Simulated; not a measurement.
# GeNH₄ (quartet): correlated methods under varied settings at distance Ge1–H5 along a hydrogen transfer = 1.760 Å

Aim: run GeNH₄ (quartet) at one geometry under a spread of methods and options, and see what each costs and gives.

Method: the settings change from run to run; program: unnamed code, Gaussian basis.

10 further runs of the same task are left out: 2 for a mislabelled method, 8 that didn't finish.

### Step 1. The geometry

The geometry derives from fragments relaxed apart (PBE0/def2-TZVP) and kept rigid, so it is no stationary point. A hydrogen atom is moved between rigid fragments. No spin-orbit coupling is included. The filled d shell of Ge may be among the frozen orbitals whatever the setting's name suggests; the logs give the count.

6 atoms, charge 0, spin multiplicity 4.

Atoms are counted from 1 here; the program's logs count them from 0.

Bond lengths: Ge1–H2 1.534 Å, Ge1–H3 1.534 Å, Ge1–H4 1.534 Å, Ge1–H5 1.760 Å, H5–N6 1.209 Å. Angles: H2–Ge1–H3 109.5°, H2–Ge1–H4 109.5°, H2–Ge1–H5 109.5°, H3–Ge1–H4 109.5°, H3–Ge1–H5 109.5°, H4–Ge1–H5 109.5°, Ge1–H5–N6 180.0°.

### Step 2. MP2 on UHF/def2-SVP

The input, in.yaml:

```yaml
crystal:
  periodic: [false, false, false]
  atoms:
    - {symbol: Ge, position_ang: [-0.461117, 0.000000, 0.000000]}
    - {symbol: H, position_ang: [-0.972566, 1.446599, 0.000000]}
    - {symbol: H, position_ang: [-0.972566, -0.723300, 1.252792]}
    - {symbol: H, position_ang: [-0.972566, -0.723299, -1.252792]}
    - {symbol: H, position_ang: [1.298883, 0.000000, 0.000000]}
    - {symbol: N, position_ang: [2.507883, 0.000000, 0.000000]}
basis:
  gaussian: {orbitals: def2-SVP}
magnetization: {spin_polarized: true, initial_magnetization: 3}
correlation: {method: mp2, electrons: outside_noble_gas}
```

On the command line:

```console
$ dft run in.yaml --threads 1 --pin off --events-out ev --progress --plain --max-ram 2393MiB
```

Standard output:

```text
Functional definition: HF
  name "HF"
  cite "Fock, Z. Phys. 61, 126 (1930) doi:10.1007/BF01340294"
  parent pbe
  exchange = exact_x
  correlation = 0
662 factors; integrals over basis functions are off by at most 1.5e-3 eV
mean field evaluation 1: about -58005.1872 eV, gradient 1.0e1 eV
mean field evaluation 2: about -58005.2065 eV, gradient 1.0e1 eV
mean field evaluation 4: about -58006.2405 eV, gradient 2.0e0 eV
mean field evaluation 8: about -58006.2813 eV, gradient 2.3e-3 eV
mean field -58006.28135809 eV, -2131.6915218401 hartree, gradient 5.8e-6 eV, S^2 3.795873; 0 other end points of the search recorded, 0 dependent functions left out
15 core orbitals not correlated: weight in the atoms' cores, before any rotation towards them, 0.999 or more for the frozen orbitals, at most 0.000 for the correlated occupied ones
reference -58006.28135809 eV, -2131.6915218401 hartree; 8, 5 occupied and 43, 46 virtual orbitals, 662 factors
second order -5.49627585 eV of doubles, -0.00000000 eV of singles
Total energy: -58011.77763394 eV, -2131.8935062520 hartree
```

Run time: 0.75 s. Hardware: 1 thread of Arm Neoverse V2, shared host.

From the report: ⟨S²⟩ of the determinant 3.796 (pure quartet: 3.75).

### Step 3. MP2 on UHF/def2-SVP

Changes to in.yaml since step 2:

```diff
@@ -13 +13,2 @@
 correlation: {method: mp2, electrons: outside_noble_gas}
+accuracy: high
```

Launched as before.

Standard output:

```text
Functional definition: HF
  name "HF"
  cite "Fock, Z. Phys. 61, 126 (1930) doi:10.1007/BF01340294"
  parent pbe
  exchange = exact_x
  correlation = 0
1350 factors; integrals over basis functions are off by at most 4.5e-9 eV
mean field evaluation 1: about -58005.1760 eV, gradient 1.0e1 eV
mean field evaluation 2: about -58005.2043 eV, gradient 1.0e1 eV
mean field evaluation 4: about -58006.2407 eV, gradient 2.0e0 eV
mean field evaluation 8: about -58006.2815 eV, gradient 2.3e-3 eV
mean field evaluation 16: about -58006.2815 eV, gradient 1.8e-8 eV
mean field -58006.28146506 eV, -2131.6915257712 hartree, gradient 1.8e-8 eV, S^2 3.795873; 0 other end points of the search recorded, 0 dependent functions left out
15 core orbitals not correlated: weight in the atoms' cores, before any rotation towards them, 0.999 or more for the frozen orbitals, at most 0.000 for the correlated occupied ones
reference -58006.28146506 eV, -2131.6915257712 hartree; 8, 5 occupied and 43, 46 virtual orbitals, 1350 factors
second order -5.49629345 eV of doubles, -0.00000000 eV of singles
Total energy: -58011.77775851 eV, -2131.8935108299 hartree
```

It took 1.5 s on 1 thread of Arm Neoverse V2, shared host.

From the report: ⟨S²⟩ of the determinant 3.796 (pure quartet: 3.75).

### Step 4. BCCD on ROHF/6-31G*

Changes to in.yaml since step 3:

```diff
@@ -10,5 +10,5 @@
 basis:
-  gaussian: {orbitals: def2-SVP}
-magnetization: {spin_polarized: true, initial_magnetization: 3}
-correlation: {method: mp2, electrons: outside_noble_gas}
-accuracy: high
+  gaussian: {orbitals: "6-31G*"}
+magnetization: {spin_polarized: false, initial_magnetization: 3}
+hamiltonian: {pseudopotentials: {relativity: scalar}}
+correlation: {method: bccd, electrons: outside_noble_gas}
```

The command is unchanged.

Standard output (excerpt; [...] marks lines left out):

```text
Functional definition: HF
  name "HF"
  cite "Fock, Z. Phys. 61, 126 (1930) doi:10.1007/BF01340294"
  parent pbe
[...]
573 factors; integrals over basis functions are off by at most 9.6e-4 eV
[...]
mean field -58480.49424021 eV, -2149.1185238252 hartree, gradient 4.6e-6 eV, S^2 3.750000; 0 other end points of the search recorded, 0 dependent functions left out
[...]
15 core orbitals not correlated: weight in the atoms' cores, before any rotation towards them, 0.999 or more for the frozen orbitals, at most 0.000 for the correlated occupied ones
reference -58480.49424021 eV, -2149.1185238252 hartree; 8, 5 occupied and 35, 38 virtual orbitals, 573 factors
second order -4.99909140 eV of doubles, -0.22048149 eV of singles
cycle   1  -6.04287865 eV  change   -8.2e-1 eV  update   6.9e-2
[...]
cycle  10  -6.33604413 eV  change    8.2e-6 eV  update   1.2e-5
Total energy: -58486.83028434 eV, -2149.3513691521 hartree
Relativity: scalar
```

Run time: 1.8 s. Hardware: 1 thread of Arm Neoverse V2, shared host.

From the report: correlation -6.3360 eV; largest double amplitude 0.05.

### Step 5. HF/STO-3G

Changes to in.yaml since step 4:

```diff
@@ -10,5 +10,5 @@
 basis:
-  gaussian: {orbitals: "6-31G*"}
+  gaussian: {orbitals: STO-3G}
 magnetization: {spin_polarized: false, initial_magnetization: 3}
-hamiltonian: {pseudopotentials: {relativity: scalar}}
-correlation: {method: bccd, electrons: outside_noble_gas}
+hamiltonian: {xc: hf}
+output: {orbitals: {seedname: orbitals}}
```

Launched as before.

Standard output:

```text
Functional definition: HF
  name "HF"
  cite "Fock, Z. Phys. 61, 126 (1930) doi:10.1007/BF01340294"
  parent pbe
  exchange = exact_x
  correlation = 0
296 factors; integrals over basis functions are off by at most 3.3e-5 eV
mean field evaluation 1: about -57352.9975 eV, gradient 6.9e0 eV
mean field evaluation 2: about -57353.0231 eV, gradient 7.0e0 eV
mean field evaluation 4: about -57353.4731 eV, gradient 1.1e0 eV
mean field evaluation 8: about -57353.5130 eV, gradient 1.1e-1 eV
mean field -57353.51351998 eV, -2107.7027462514 hartree, gradient 2.5e-5 eV, S^2 3.750000; 0 other end points of the search recorded, 0 dependent functions left out
reference -57353.51351998 eV, -2107.7027462514 hartree; 23, 20 occupied and 4, 7 virtual orbitals, 296 factors
Total energy: -57353.51351998 eV, -2107.7027462514 hartree
```

Wall time 0.15 s (1 thread of Arm Neoverse V2, shared host).

### Step 6. HF/cc-pVDZ

Changes to in.yaml since step 5:

```diff
@@ -10,3 +10,3 @@
 basis:
-  gaussian: {orbitals: STO-3G}
+  gaussian: {orbitals: cc-pVDZ}
 magnetization: {spin_polarized: false, initial_magnetization: 3}
```

The command is unchanged.

Standard output:

```text
Functional definition: HF
  name "HF"
  cite "Fock, Z. Phys. 61, 126 (1930) doi:10.1007/BF01340294"
  parent pbe
  exchange = exact_x
  correlation = 0
637 factors; integrals over basis functions are off by at most 9.2e-4 eV
mean field evaluation 1: about -58012.6092 eV, gradient 1.1e1 eV
mean field evaluation 2: about -58012.6235 eV, gradient 1.1e1 eV
mean field evaluation 4: about -58013.5608 eV, gradient 1.8e0 eV
mean field evaluation 8: about -58013.6039 eV, gradient 3.1e-1 eV
mean field evaluation 16: about -58013.6089 eV, gradient 2.2e-5 eV
mean field -58013.60894114 eV, -2131.9608055504 hartree, gradient 2.2e-5 eV, S^2 3.750000; 0 other end points of the search recorded, 0 dependent functions left out
reference -58013.60894114 eV, -2131.9608055504 hartree; 23, 20 occupied and 38, 41 virtual orbitals, 637 factors
Total energy: -58013.60894114 eV, -2131.9608055504 hartree
```

Run time: 0.78 s. Hardware: 1 thread of Arm Neoverse V2, shared host.

### Step 7. MP2 on ROHF/6-31G

Changes to in.yaml since step 6:

```diff
@@ -10,5 +10,4 @@
 basis:
-  gaussian: {orbitals: cc-pVDZ}
+  gaussian: {orbitals: 6-31G}
 magnetization: {spin_polarized: false, initial_magnetization: 3}
-hamiltonian: {xc: hf}
-output: {orbitals: {seedname: orbitals}}
+correlation: {method: mp2, electrons: outside_noble_gas}
```

Launched as before.

Standard output:

```text
Functional definition: HF
  name "HF"
  cite "Fock, Z. Phys. 61, 126 (1930) doi:10.1007/BF01340294"
  parent pbe
  exchange = exact_x
  correlation = 0
510 factors; integrals over basis functions are off by at most 4.2e-4 eV
mean field evaluation 1: about -58003.4816 eV, gradient 1.1e1 eV
mean field evaluation 2: about -58003.5085 eV, gradient 1.1e1 eV
mean field evaluation 4: about -58004.3597 eV, gradient 1.8e0 eV
mean field evaluation 8: about -58004.4047 eV, gradient 4.5e-1 eV
mean field evaluation 16: about -58004.4146 eV, gradient 9.6e-6 eV
mean field -58004.41464648 eV, -2131.6229214538 hartree, gradient 9.6e-6 eV, S^2 3.750000; 0 other end points of the search recorded, 0 dependent functions left out
15 core orbitals not correlated: weight in the atoms' cores, before any rotation towards them, 0.998 or more for the frozen orbitals, at most 0.001 for the correlated occupied ones
reference -58004.41464648 eV, -2131.6229214538 hartree; 8, 5 occupied and 23, 26 virtual orbitals, 510 factors
second order -3.03832850 eV of doubles, -0.19870246 eV of singles
Total energy: -58007.65167744 eV, -2131.7418801474 hartree
```

Run time: 0.69 s. Hardware: 1 thread of Arm Neoverse V2, shared host.

### Step 8. MP2 on UHF/cc-pVDZ

Changes to in.yaml since step 7:

```diff
@@ -10,4 +10,5 @@
 basis:
-  gaussian: {orbitals: 6-31G}
-magnetization: {spin_polarized: false, initial_magnetization: 3}
-correlation: {method: mp2, electrons: outside_noble_gas}
+  gaussian: {orbitals: cc-pVDZ}
+magnetization: {spin_polarized: true, initial_magnetization: 3}
+correlation: {method: mp2, electrons: valence}
+output: {forces: true}
```

The command is unchanged.

Standard output (excerpt; [...] marks lines left out):

```text
Functional definition: HF
  name "HF"
  cite "Fock, Z. Phys. 61, 126 (1930) doi:10.1007/BF01340294"
  parent pbe
[...]
637 factors; integrals over basis functions are off by at most 9.2e-4 eV
[...]
mean field -58014.01633395 eV, -2131.9757769601 hartree, gradient 7.0e-6 eV, S^2 3.794898; 0 other end points of the search recorded, 0 dependent functions left out
10 core orbitals not correlated: weight in the atoms' cores, before any rotation towards them, 1.000 or more for the frozen orbitals, at most 0.000 for the correlated occupied ones
reference -58014.01633395 eV, -2131.9757769601 hartree; 13, 10 occupied and 38, 41 virtual orbitals, 637 factors
second order -6.07754587 eV of doubles, -0.00000000 eV of singles
[...]
Total energy: -58020.09387983 eV, -2132.1991226515 hartree
Atom 0 at    -0.461117     0.000000     0.000000 Å, force    -0.836624    -0.000006    -0.000000 eV/Å
Atom 1 at    -0.972566     1.446599     0.000000 Å, force     0.037706     0.013161     0.000000 eV/Å
Atom 2 at    -0.972566    -0.723300     1.252792 Å, force     0.037708    -0.006578     0.011391 eV/Å
Atom 3 at    -0.972566    -0.723299    -1.252792 Å, force     0.037708    -0.006578    -0.011391 eV/Å
Atom 4 at     1.298883     0.000000     0.000000 Å, force     0.263133    -0.000000     0.000000 eV/Å
Atom 5 at     2.507883     0.000000     0.000000 Å, force     0.460369     0.000000    -0.000000 eV/Å
Dipole moment:    -0.128202     0.000000    -0.000000 e Å
```

It took 2 s on 1 thread of Arm Neoverse V2, shared host.

From the report: ⟨S²⟩ of the determinant 3.795 (pure quartet: 3.75).

### Step 9. CCSD on ROHF/6-31G

Changes to in.yaml since step 8:

```diff
@@ -10,5 +10,7 @@
 basis:
-  gaussian: {orbitals: cc-pVDZ}
-magnetization: {spin_polarized: true, initial_magnetization: 3}
-correlation: {method: mp2, electrons: valence}
+  gaussian: {orbitals: 6-31G}
+magnetization: {spin_polarized: false, initial_magnetization: 3}
+correlation: {method: ccsd, electrons: outside_noble_gas, diis_vectors: 4}
+accuracy: high
+scf: {omitted_lower_state_checks: [cluster_reference]}
 output: {forces: true}
```

Same command.

Standard output (excerpt; [...] marks lines left out):

```text
Functional definition: HF
  name "HF"
  cite "Fock, Z. Phys. 61, 126 (1930) doi:10.1007/BF01340294"
  parent pbe
[...]
912 factors; integrals over basis functions are off by at most 3.9e-9 eV
[...]
mean field -58004.41504811 eV, -2131.6229362133 hartree, gradient 1.0e-8 eV, S^2 3.750000; 0 other end points of the search recorded, 0 dependent functions left out
15 core orbitals not correlated: weight in the atoms' cores, before any rotation towards them, 0.998 or more for the frozen orbitals, at most 0.001 for the correlated occupied ones
reference -58004.41504811 eV, -2131.6229362133 hartree; 8, 5 occupied and 23, 26 virtual orbitals, 912 factors
second order -3.03838334 eV of doubles, -0.19869924 eV of singles
cycle   1  -3.83842232 eV  change   -5.9e-1 eV  update   6.7e-2
[...]
cycle  25  -4.15522596 eV  change   3.8e-10 eV  update  4.5e-10
[...]
Total energy: -58008.57027407 eV, -2131.7756379509 hartree
Atom 0 at    -0.461117     0.000000     0.000000 Å, force    -0.736087    -0.000006     0.000000 eV/Å
Atom 1 at    -0.972566     1.446599     0.000000 Å, force    -0.129326     0.438673    -0.000000 eV/Å
Atom 2 at    -0.972566    -0.723300     1.252792 Å, force    -0.129324    -0.219334     0.379895 eV/Å
Atom 3 at    -0.972566    -0.723299    -1.252792 Å, force    -0.129324    -0.219334    -0.379895 eV/Å
Atom 4 at     1.298883     0.000000     0.000000 Å, force    -0.046530    -0.000000     0.000000 eV/Å
Atom 5 at     2.507883     0.000000     0.000000 Å, force     1.170592     0.000000    -0.000000 eV/Å
Dipole moment:    -0.176330     0.000000    -0.000000 e Å
Checks for a lower state left out: cluster_reference
```

Run time: 5.5 s. Hardware: 1 thread of Arm Neoverse V2, shared host.

From the report: correlation -4.1552 eV; T1 0.026; largest double amplitude 0.06.

### Step 10. The runs in one table

Where basis and cores are those of an earlier UCCSDT(Q)/cc-pVDZ run (-58020.9686 eV), and the state is the same kind, the miss against it is given.

| level | correlated | functions | energy (eV) | from UCCSDT(Q) (meV) | time |
| --- | --- | --- | --- | --- | --- |
| MP2 on UHF/def2-SVP | outside noble gas | 66 | -58011.7776 |  | 0.75 s |
| MP2 on UHF/def2-SVP | outside noble gas | 66 | -58011.7778 |  | 1.5 s |
| BCCD on ROHF/6-31G* (relativity set) | outside noble gas | 58 | -58486.8303 |  | 1.8 s |
| HF/STO-3G |  | 27 | -57353.5135 |  | 0.15 s |
| HF/cc-pVDZ |  | 61 | -58013.6089 | 7359.6 | 0.78 s |
| MP2 on ROHF/6-31G | outside noble gas | 46 | -58007.6517 |  | 0.69 s |
| MP2 on UHF/cc-pVDZ | valence | 61 | -58020.0939 |  | 2 s |
| CCSD on ROHF/6-31G | outside noble gas | 46 | -58008.5703 |  | 5.5 s |

### Step 11. What came out

| quantity | value |
| --- | --- |
| runs | 8 |
| quickest | HF/STO-3G, 0.15 s |
| slowest | CCSD on ROHF/6-31G, 5.5 s |

What this shows: Total energies in different bases, with other cores or another treatment of relativity can't be set against each other. CCSD on ROHF/6-31G took 37 times as long as HF/STO-3G; the jobs differ in more than the method. Hartree-Fock, CASSCF and CASCI lack dynamic correlation by design.
